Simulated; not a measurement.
**Mn: response to strain**

Aim: deform Mn (z strained by -4 % at fixed volume) and compute stress, forces and field gradients with LAPW, PAW and all-electron datasets made for the crystal.

The COD cell was measured well above room temperature, so it is larger than a cold one.

Method: DFT PBE, scalar-relativistic.

## (1) The structure to begin with

It takes space group Fm-3m (No. 225, cubic). Conventional cell: a = 3.863 Å, b = 3.863 Å, c = 3.863 Å, α = 90.00°, β = 90.00°, γ = 90.00°. Mn (site symmetry m-3m) is surrounded by 12 Mn at 2.73 Å.

As a file:

```xyz
1
Lattice="0.0000 1.9315 1.9315 1.9315 0.0000 1.9315 1.9315 1.9315 0.0000" Properties=species:S:1:pos:R:3 pbc="T T T"
Mn    0.0000    0.0000    0.0000
```

## (2) The deformed structure

Space group Fm-3m before, I4/mmm after.

## (3) All-electron LAPW

The input, input.yaml:

```yaml
crystal:
  lattice:
    - [0.0, 1.9713289327, 1.85424]
    - [1.9713289327, 0.0, 1.85424]
    - [1.9713289327, 1.9713289327, 0.0]
  atoms:
    - { symbol: Mn, position: [0.0, 0.0, 0.0], spin: 4.0 }
magnetization:
  spin_polarized: true
kpoints:
  mp_grid: { grid: [16, 16, 16] }
scf:
  occupations: { method: fermi_dirac, width: 0.05 }
hamiltonian:
  xc: pbe
  pseudopotentials: { kind: all_electron, lapw: { basis_error: 0.0005 } }
output:
  forces: true
  stress: true
  eigenvalues: true
```

Output, shortened:

```text
LAPW: plane waves up to 8.391 Å⁻¹, error target 5.0e-4 eV per atom; small_component_spin mean_spin; Mn in spheres of 1.353 Å, 15 of its electrons in bands, Dirac shells []
[...]
Pseudopotentials: kind: all_electron
Pseudopotential: Mn, LAPW, valence charge 15, Koelling and Harmon's equation, gaussian nucleus
Functional definition: PBE
[...]
Crystal: 1 atoms, lattice volume = 14.412 Å³
Basis set: ecut = 268.2348013093601 eV, 153 PW (Γ), exchange–correlation at level 2
Bands: 14, of which v1, the nominal top of the filled ones, is band 8 counted from 1 (7 counted from 0)
Symmetry: 16 space group operations
Space group: I4/mmm (ITA 139), of the structure as read, at distance tolerance 2.4e-5 Å
Magnetic group: BNS 139.531 (UNI 1191), of the structure as read, at distance tolerance 2.4e-5 Å
k-points: 349 of 4096
[...]
Starting moments: Σ|m| = 4 μB on 1 of 1 site
[...]
SCF iter   1: F=—  HF=-31527.513496 eV  |F-HF|=—  |Δ(HF+E_count)|=         —  Δρ=2.31e-2 (↑2.31e-2 ↓2.17e-2)  dr2=3.16e-3  dr2_m=6.49e-2  M=3.386 μB ∫|m|=3.393 μB  β_m=0.30  ethr=2.06e-5  ⟨swp⟩=3.8  Hψ=77611  notcnv=0
[...]
the basis was enlarged: its passes take 1.4 MiB over the memory plan, 2 of 2 planned eigensolver slots
[...]
Starting moments: Σ|m| = 4 μB on 1 of 1 site; this step starts from the density that it was given
[...]
the basis was enlarged: its passes take 1.4 MiB over the memory plan, 2 of 2 planned eigensolver slots
[...]
the basis was enlarged: its passes take 1.4 MiB over the memory plan, 2 of 2 planned eigensolver slots
[...]
SCF iter   4: F=—  HF=-31527.549788 eV  |F-HF|=—  |Δ(HF+E_count)|=   2.00e-3  Δρ=1.61e-4 (↑1.48e-4 ↓1.61e-4)  dr2=1.62e-7  dr2_m=3.10e-6  M=2.649 μB ∫|m|=2.684 μB  ethr=1.06e-9  ⟨swp⟩=3.5  Hψ=50555  notcnv=0
an SCF towards Hund's moment on open shells that bore less, with the run's symmetry operations kept, reached no lower state that the run goes on to. This is no proof of a minimum
SCF converged after 14 iterations
Magnetization: 2.6093 μB (8.8047 up, 6.1953 down)
Absolute magnetization: 2.6453 μB (∫|ρ↑−ρ↓|)
Spin contamination: 0.0361 ħ² per cell (⟨S²⟩ above its minimum at these occupations)
Per-site moments (μB) at R_I (Å): [(2.617680001349582, 1.353176219143092)]
Free energy (F): -31527.549837 eV
[...]
E sigma→0 (E₀):  -31527.539361 eV
Entropy (-TS):   -0.020952 eV (-20.952 meV/atom)
Fermi energy:    14.685850 eV
[...]
--- Forces (eV/Å), atoms counted from 1 ---
  atom   1  Mn     0.00000000     0.00000000     0.00000000
[...]
--- Stress (GPa, compression-positive) ---
      -18.135071       0.000000       0.000000
        0.000000     -18.135071       0.000000
        0.000000       0.000000     -15.337022
  P = ⅓ Tr σ = -17.2024 GPa (-172.024 kbar)
--- Band table (eV; the first three rows and the last of 698) ---
  k-point 0 ↑: bands = ["-65.5320", "-34.1057", "-34.1057", "-34.0820", "7.2277", "12.9397", "12.9397", "13.2395", "13.6624", "13.9910", "33.7578", "37.1146", "37.1146", "37.9102"]
[...]
```

Wall time 92 s (1 thread, shared host).

Result: pressure -17.20 GPa; no gap; spin moments Mn 2.62 μB.

## (4) PAW on the default files

input.yaml: that of step 3 with these lines changed.

```diff
@@ -15,3 +15,3 @@
   xc: pbe
-  pseudopotentials: { kind: all_electron, lapw: { basis_error: 0.0005 } }
+  pseudopotentials: { kind: paw }
 output:
@@ -20 +20,2 @@
   eigenvalues: true
+  efg: { contact_densities: true }
```

Output:

```text
Engine: dft
Pseudopotentials: kind: paw
Pseudopotential: Mn, paw, valence charge 15, recommended cutoff 420 eV (normal)
Functional definition: PBE
  parameter kappa = 0.804
  parameter beta = 0.06672455060314922
  exchange = pbe_x(kappa = kappa, mu = beta*pi^2/3)
  correlation = pbe_c(beta = beta)
Crystal: 1 atoms, lattice volume = 14.412 Å³
Basis set: ecut = 420 eV, 275 PW (Γ), exchange–correlation on 40×40×40 points (8 copies of the dense FFT grid, shifted against one another)
Bands: 14, of which v1, the nominal top of the filled ones, is band 8 counted from 1 (7 counted from 0)
Symmetry: 16 space group operations
Space group: I4/mmm (ITA 139), of the structure as read, at distance tolerance 2.4e-5 Å
Magnetic group: BNS 139.531 (UNI 1191), of the structure as read, at distance tolerance 2.4e-5 Å
k-points: 349 of 4096
Non-local potential: Mn, projectors of the file, l = 0: 3, l = 1: 2, l = 2: 3, l = 3: 1
PAW form: soft (Blöchl's): semilocal exchange-correlation on the pseudo side does not see the compensation charge
PAW one-centre angular grid: Mn, 590 points (default); XC on 64 Gauss nodes
Initial density: superposition of atomic densities (chi_scale 0.1, normalization cell)
Starting moments: Σ|m| = 4 μB on 1 of 1 site
Initial wavefunctions: pseudopotential atomic-orbital guess
Functional: x = pbe(κ = 0.804, μ = 0.2195149727645171), c = pbe(β = 0.06672455060314922)
SCF iter   1: F=—  HF=-3899.348856 eV  |F-HF|=—  |Δ(HF+E_count)|=         —  Δρ=2.53e-1 (↑2.53e-1 ↓1.49e-1)  dr2=1.56e0  dr2_m=5.26e0  M=1.731 μB ∫|m|=1.743 μB  β_m=0.30  ethr=3.10e-3  ⟨swp⟩=3.8  Hψ=43497  notcnv=0
Mixer restart at iter 1: flushing history
preconditioner: auto → none  [metal: Δε(μ)=0.003 eV  Ē_g=11.688 eV  σ=0.050 eV  W_gap=0.01  n_scr=0 (ndim 8)  ℏωp=25.9 eV  f_vac=0.000  D(μ)=1.68/eV (n_scr^D=18)]
SCF iter   2: F=—  HF=-3897.851234 eV  |F-HF|=—  |Δ(HF+E_count)|=    1.50e0  Δρ=8.99e-2 (↑8.99e-2 ↓1.23e-2)  dr2=6.46e-1  dr2_m=3.04e-1  M=3.552 μB ∫|m|=3.564 μB  β_m=0.26  ethr=3.10e-3  ⟨swp⟩=3.2  Hψ=24513  notcnv=0  defer=617
SCF iter   3: F=—  HF=-3898.010586 eV  |F-HF|=—  |Δ(HF+E_count)|=   1.59e-1  Δρ=3.21e-2 (↑2.85e-2 ↓3.21e-2)  dr2=4.87e-3  dr2_m=1.18e-1  M=2.920 μB ∫|m|=2.936 μB  β_m=0.43  ethr=3.10e-3  ⟨swp⟩=2.5  Hψ=16628  notcnv=0  defer=732
SCF iter   4: F=—  HF=-3898.495502 eV  |F-HF|=—  |Δ(HF+E_count)|=         —  Δρ=1.21e-1 (↑1.21e-1 ↓9.15e-2)  dr2=1.09e-1  dr2_m=1.48e0  M=1.972 μB ∫|m|=2.001 μB  β_m=1.00  ethr=3.25e-5  ⟨swp⟩=2.2  Hψ=21241  notcnv=0  defer=730
Mixer restart at iter 4: flushing history
SCF iter   5: F=—  HF=-3899.264697 eV  |F-HF|=—  |Δ(HF+E_count)|=   7.69e-1  Δρ=2.39e-1 (↑2.39e-1 ↓9.76e-2)  dr2=2.39e0  dr2_m=3.64e0  M=3.553 μB ∫|m|=3.571 μB  β_m=0.43  ethr=3.33e-4  ⟨swp⟩=3.4  Hψ=22652  notcnv=0  defer=730
SCF iter   6: F=—  HF=-3899.070125 eV  |F-HF|=—  |Δ(HF+E_count)|=   1.95e-1  Δρ=1.91e-1 (↑1.91e-1 ↓6.16e-2)  dr2=1.99e0  dr2_m=2.00e0  M=1.474 μB ∫|m|=1.512 μB  β_m=0.34  ethr=3.33e-4  ⟨swp⟩=3.8  Hψ=29939  notcnv=0  defer=774
SCF iter   7: F=—  HF=-3898.256763 eV  |F-HF|=—  |Δ(HF+E_count)|=   8.13e-1  Δρ=2.28e-2 (↑2.28e-2 ↓5.90e-3)  dr2=3.34e-2  dr2_m=2.41e-2  M=2.285 μB ∫|m|=2.321 μB  β_m=0.39  ethr=3.33e-4  ⟨swp⟩=3.0  Hψ=25227  notcnv=0  defer=752
SCF iter   8: F=—  HF=-3898.253382 eV  |F-HF|=—  |Δ(HF+E_count)|=   3.38e-3  Δρ=2.52e-2 (↑2.52e-2 ↓1.74e-2)  dr2=8.47e-3  dr2_m=5.94e-2  M=2.601 μB ∫|m|=2.633 μB  β_m=0.69  ethr=2.22e-4  ⟨swp⟩=2.5  Hψ=17673  notcnv=0  defer=679
SCF iter   9: F=—  HF=-3898.284451 eV  |F-HF|=—  |Δ(HF+E_count)|=   3.11e-2  Δρ=5.12e-2 (↑5.12e-2 ↓2.69e-2)  dr2=6.88e-2  dr2_m=1.98e-1  M=2.849 μB ∫|m|=2.881 μB  β_m=0.85  ethr=5.65e-5  ⟨swp⟩=2.6  Hψ=17491  notcnv=0  defer=679  recentre
SCF iter  10: F=—  HF=-3898.248029 eV  |F-HF|=—  |Δ(HF+E_count)|=   3.64e-2  Δρ=1.42e-2 (↑1.42e-2 ↓8.65e-3)  dr2=3.55e-3  dr2_m=1.70e-2  M=2.629 μB ∫|m|=2.664 μB  β_m=0.92  ethr=5.65e-5  ⟨swp⟩=2.6  Hψ=18069  notcnv=0  defer=677
SCF iter  11: F=—  HF=-3898.246839 eV  |F-HF|=—  |Δ(HF+E_count)|=   1.19e-3  Δρ=9.29e-3 (↑9.29e-3 ↓5.82e-3)  dr2=1.42e-3  dr2_m=7.48e-3  M=2.617 μB ∫|m|=2.653 μB  β_m=0.96  ethr=2.37e-5  ⟨swp⟩=1.5  Hψ=12321  notcnv=0  defer=672
SCF iter  12: F=—  HF=-3898.246041 eV  |F-HF|=—  |Δ(HF+E_count)|=   7.98e-4  Δρ=4.91e-3 (↑4.91e-3 ↓3.46e-3)  dr2=2.47e-4  dr2_m=2.30e-3  M=2.608 μB ∫|m|=2.643 μB  β_m=0.98  ethr=9.44e-6  ⟨swp⟩=1.5  Hψ=10688  notcnv=0  defer=676
SCF iter  13: F=—  HF=-3898.245884 eV  |F-HF|=—  |Δ(HF+E_count)|=   1.57e-4  Δρ=3.40e-3 (↑3.40e-3 ↓2.37e-3)  dr2=1.30e-4  dr2_m=1.09e-3  M=2.615 μB ∫|m|=2.651 μB  β_m=0.99  ethr=1.65e-6  ⟨swp⟩=1.1  Hψ=10204  notcnv=0  defer=677
SCF iter  14: F=—  HF=-3898.245757 eV  |F-HF|=—  |Δ(HF+E_count)|=   1.26e-4  Δρ=5.73e-4 (↑5.73e-4 ↓5.30e-4)  dr2=3.32e-7  dr2_m=3.99e-5  M=2.628 μB ∫|m|=2.663 μB  β_m=1.00  ethr=8.65e-7  ⟨swp⟩=2.6  Hψ=14098  notcnv=0  defer=679
SCF iter  15: F=—  HF=-3898.245757 eV  |F-HF|=—  |Δ(HF+E_count)|=   8.82e-7  Δρ=3.62e-4 (↑3.62e-4 ↓1.99e-4)  dr2=3.17e-6  dr2_m=1.01e-5  M=2.637 μB ∫|m|=2.672 μB  β_m=0.90  ethr=2.21e-9  ⟨swp⟩=2.4  Hψ=16056  notcnv=0  defer=682
SCF iter  16: F=—  HF=-3898.245755 eV  |F-HF|=—  |Δ(HF+E_count)|=   1.59e-6  Δρ=2.81e-5 (↑2.81e-5 ↓2.31e-5)  dr2=6.66e-9  dr2_m=7.87e-8  M=2.638 μB ∫|m|=2.673 μB  β_m=0.95  ethr=2.21e-9  ⟨swp⟩=2.0  Hψ=14792  notcnv=0  defer=681
SCF iter  17: F=—  HF=-3898.245755 eV  |F-HF|=—  |Δ(HF+E_count)|=   8.38e-8  Δρ=6.66e-5 (↑6.66e-5 ↓4.25e-5)  dr2=6.86e-8  dr2_m=3.88e-7  M=2.638 μB ∫|m|=2.673 μB  β_m=0.95  ethr=4.44e-11  ⟨swp⟩=2.7  Hψ=14892  notcnv=0  defer=681
SCF iter  18: F=—  HF=-3898.245755 eV  |F-HF|=—  |Δ(HF+E_count)|=   5.48e-8  Δρ=2.08e-5 (↑2.08e-5 ↓1.32e-5)  dr2=6.71e-9  dr2_m=3.77e-8  M=2.638 μB ∫|m|=2.672 μB  β_m=0.98  ethr=4.44e-11  ⟨swp⟩=2.0  Hψ=15144  notcnv=0  defer=681
SCF iter  19: F=-3898.245755 eV  HF=-3898.245755 eV  |F-HF|=1.36e-12  |Δ(HF+E_count)|=   6.64e-9  Δρ=4.83e-7 (↑4.83e-7 ↓3.19e-7)  dr2=8.15e-12  dr2_m=1.87e-11  M=2.638 μB ∫|m|=2.672 μB  ethr=4.44e-11  ⟨swp⟩=4.9  Hψ=34792  notcnv=0
SCF 1 converged in 19 iterations: F = -3898.245755 eV  dr2 = 8.15e-12
Initial density: read from a saved state, or passed on in memory by an earlier SCF of this step, an earlier step, the calling program or the single point that the run made first
Starting moments: Σ|m| = 4 μB on 1 of 1 site; this step starts from the density that it was given
Initial wavefunctions: those read from a saved state, or passed on in memory by an earlier step or the calling program
iter 1 solved again at ethr=1.00e-12 eV; its pass at ethr=6.67e-6 eV (dr2=8.09e-12 eV) is discarded
SCF iter   1: F=—  HF=-3898.245755 eV  |F-HF|=—  |Δ(HF+E_count)|=         —  Δρ=4.82e-7 (↑4.82e-7 ↓3.18e-7)  dr2=8.09e-12  dr2_m=1.87e-11  M=2.638 μB ∫|m|=2.672 μB  ethr=1.00e-12  ⟨swp⟩=1.0  Hψ=65114  notcnv=0
preconditioner: auto → none  [metal: Δε(μ)=0.007 eV  Ē_g=12.073 eV  σ=0.050 eV  W_gap=0.03  n_scr=0 (ndim 8)  ℏωp=25.9 eV  f_vac=0.000  D(μ)=2.62/eV (n_scr^D=58)]
SCF iter   2: F=—  HF=-3898.245525 eV  |F-HF|=—  |Δ(HF+E_count)|=   2.30e-4  Δρ=1.35e-3 (↑1.35e-3 ↓9.51e-4)  dr2=1.43e-5  dr2_m=1.71e-4  M=2.549 μB ∫|m|=2.585 μB  ethr=6.67e-6  ⟨swp⟩=1.0  Hψ=50563  notcnv=0
SCF iter   3: F=—  HF=-3898.245755 eV  |F-HF|=—  |Δ(HF+E_count)|=   2.30e-4  Δρ=8.82e-6 (↑8.82e-6 ↓6.10e-6)  dr2=7.96e-9  dr2_m=1.34e-9  M=2.638 μB ∫|m|=2.672 μB  ethr=6.67e-10  ⟨swp⟩=1.2  Hψ=23509  notcnv=0
SCF iter   4: F=-3898.245755 eV  HF=-3898.245755 eV  |F-HF|=1.82e-12  |Δ(HF+E_count)|=  9.56e-10  Δρ=2.72e-8 (↑2.40e-8 ↓2.72e-8)  dr2=2.37e-13  dr2_m=1.12e-14  M=2.638 μB ∫|m|=2.672 μB  ethr=9.45e-11  ⟨swp⟩=1.0  Hψ=22336  notcnv=0
an SCF along what the orbitals of the run's state read of its open shells (or to have them read: on a GPU, or by another smearing), with the run's symmetry operations kept, reached no lower state that the run goes on to. This is no proof of a minimum
iter 1 solved again at ethr=1.00e-12 eV; its pass at ethr=6.67e-6 eV (dr2=8.09e-12 eV) is discarded
SCF iter   1: F=—  HF=-3898.245755 eV  |F-HF|=—  |Δ(HF+E_count)|=         —  Δρ=4.82e-7 (↑4.82e-7 ↓3.18e-7)  dr2=8.09e-12  dr2_m=1.87e-11  M=2.638 μB ∫|m|=2.672 μB  ethr=1.00e-12  ⟨swp⟩=1.0  Hψ=65114  notcnv=0
SCF iter   2: F=—  HF=-3898.402728 eV  |F-HF|=—  |Δ(HF+E_count)|=   1.57e-1  Δρ=9.73e-2 (↑9.73e-2 ↓1.78e-2)  dr2=8.61e-1  dr2_m=3.67e-1  M=2.980 μB ∫|m|=3.013 μB  ethr=6.67e-6  ⟨swp⟩=1.4  Hψ=66502  notcnv=0
SCF iter   3: F=—  HF=-3898.226772 eV  |F-HF|=—  |Δ(HF+E_count)|=   1.76e-1  Δρ=1.12e-2 (↑4.54e-3 ↓1.12e-2)  dr2=5.82e-3  dr2_m=7.55e-3  M=3.339 μB ∫|m|=3.363 μB  ethr=6.67e-6  ⟨swp⟩=1.1  Hψ=33202  notcnv=0
SCF iter   4: F=—  HF=-3898.245807 eV  |F-HF|=—  |Δ(HF+E_count)|=   1.90e-2  Δρ=2.09e-3 (↑2.09e-3 ↓3.46e-4)  dr2=4.35e-4  dr2_m=1.64e-4  M=2.660 μB ∫|m|=2.695 μB  ethr=6.67e-6  ⟨swp⟩=1.0  Hψ=29397  notcnv=0
an SCF towards Hund's moment on open shells that bore less, with the run's symmetry operations kept, reached no lower state that the run goes on to. This is no proof of a minimum
iter 1 solved again at ethr=1.00e-12 eV; its pass at ethr=6.67e-6 eV (dr2=8.09e-12 eV) is discarded
SCF iter   1: F=—  HF=-3898.245755 eV  |F-HF|=—  |Δ(HF+E_count)|=         —  Δρ=4.82e-7 (↑4.82e-7 ↓3.18e-7)  dr2=8.09e-12  dr2_m=1.87e-11  M=2.638 μB ∫|m|=2.672 μB  ethr=1.00e-12  ⟨swp⟩=1.0  Hψ=65114  notcnv=0
SCF iter   2: F=—  HF=-3898.530762 eV  |F-HF|=—  |Δ(HF+E_count)|=   2.85e-1  Δρ=9.36e-2 (↑4.15e-2 ↓9.36e-2)  dr2=1.80e0  dr2_m=1.06e-1  M=-0.942 μB ∫|m|=0.948 μB  ethr=6.67e-6  ⟨swp⟩=1.3  Hψ=69035  notcnv=0
SCF iter   3: F=—  HF=-3898.225749 eV  |F-HF|=—  |Δ(HF+E_count)|=   3.05e-1  Δρ=1.45e-2 (↑1.45e-2 ↓6.06e-3)  dr2=2.78e-2  dr2_m=5.54e-3  M=-1.686 μB ∫|m|=1.716 μB  ethr=1.57e-5  ⟨swp⟩=1.3  Hψ=38821  notcnv=0
SCF iter   4: F=—  HF=-3898.245538 eV  |F-HF|=—  |Δ(HF+E_count)|=   1.98e-2  Δρ=9.13e-4 (↑9.13e-4 ↓7.61e-4)  dr2=1.41e-4  dr2_m=2.14e-5  M=-2.541 μB ∫|m|=2.578 μB  ethr=6.67e-6  ⟨swp⟩=1.0  Hψ=36992  notcnv=0
an SCF towards the filling of the open d shells in which the orbitals that avoid the neighbouring atoms hold both spins ahead of the others, with the run's symmetry operations kept, reached no lower state that the run goes on to. This is no proof of a minimum
SCF converged after 19 iterations
Magnetization: 2.6376 μB (8.8188 up, 6.1812 down)
Absolute magnetization: 2.6724 μB (∫|ρ↑−ρ↓|, with the PAW one-centre terms)
Spin contamination: 0.0361 ħ² per cell (⟨S²⟩ above its minimum at these occupations)
Per-site moments (μB) at R_I (Å): [(2.603218635108709, 1.1163703974282735)]
Free energy (F): -3898.245755 eV
Harris-Foulkes:  -3898.245755 eV  (|F-HF|=1.36e-12)
Internal energy: -3898.224605 eV  (E = F + TS)
E sigma→0 (E₀):  -3898.235180 eV
Entropy (-TS):   -0.021150 eV (-21.150 meV/atom)
Fermi energy:    14.439598 eV
--- Per-component energies (eV) ---
  E_band       = -239.006543
  E_kinetic    = 301.356967
  E_local      = -1874.225665  (includes V_loc(G=0)·N_el)
  E_nonlocal   = 243.405851
  E_hartree    = 766.911893
  E_xc         = -112.393775
  E_vxc        = -143.769266  (∫ρ·V_xc dr)
  E_paw        = -1300.678024  (= ΣΔE_a)
  E_vpaw       = -299.598071  (= ΣTr[D̂ρ^β])
  E_aug_tail   = -0.000010  (compensation charges beyond the density's cutoff)
  E_ewald      = -1922.601842
  E_smearing   = -0.021150  (= −TS)
  E_closure    = 0.000000  (closes the sum)
  Σ components = -3898.245755   (vs F -3898.245755, Δ=0.00e0)
--- Forces (eV/Å), atoms counted from 1 ---
  atom   1  Mn    -0.00000000     0.00000000     0.00000000
  max |Σ_I F_I| component: 2.47e-32 eV/Å
--- Stress (GPa, compression-positive) ---
      -17.646678       0.000000       0.000000
        0.000000     -17.646678       0.000000
        0.000000      -0.000000     -14.819665
  P = ⅓ Tr σ = -16.7043 GPa (-167.043 kbar)
--- PAW observables at the nuclei: V_zz in 10²¹ V/m², potentials from the cell's mean, atoms counted from 1 ---
  atom   1  Mn V_zz =    +0.195479   η = 0.0000   by run symmetry: allowed
            electrostatic potential = -3033.495919 V   contact ρ = 87798.263448 e/Å³   contact ρ_s (e/Å³): all electrons -4.047093, valence +1.539434
--- Band table (eV; the first three rows and the last of 698) ---
  k-point 0 ↑: bands = ["-65.7819", "-34.3576", "-34.3576", "-34.3352", "6.9716", "12.6790", "12.6790", "12.9833", "13.4189", "13.7509", "33.5082", "36.8207", "36.8207", "37.5795"]
  k-point 1 ↑: bands = ["-65.7802", "-34.3654", "-34.3596", "-34.3392", "7.1022", "12.6653", "12.7121", "12.9887", "13.4110", "13.7314", "33.2728", "35.6599", "36.6565", "37.1741"]
  k-point 2 ↑: bands = ["-65.7754", "-34.3926", "-34.3652", "-34.3452", "7.4856", "12.5990", "12.7807", "13.0273", "13.4175", "13.6916", "31.8309", "34.5467", "36.2858", "36.7641"]
  k-point 348 ↓: bands = ["-62.8399", "-31.8238", "-31.6555", "-31.6555", "12.2426", "12.7660", "17.2509", "17.2509", "17.3482", "17.9465", "25.3021", "26.6662", "26.6662", "31.8100"]
```

It took 41 s on 1 thread, shared host.

This run gives: pressure -16.70 GPa; no gap; spin moments Mn 2.60 μB; Vzz Mn 0.20 (η = 0.00) (10²¹ V/m²).

(Continued in part 2 of 2.)
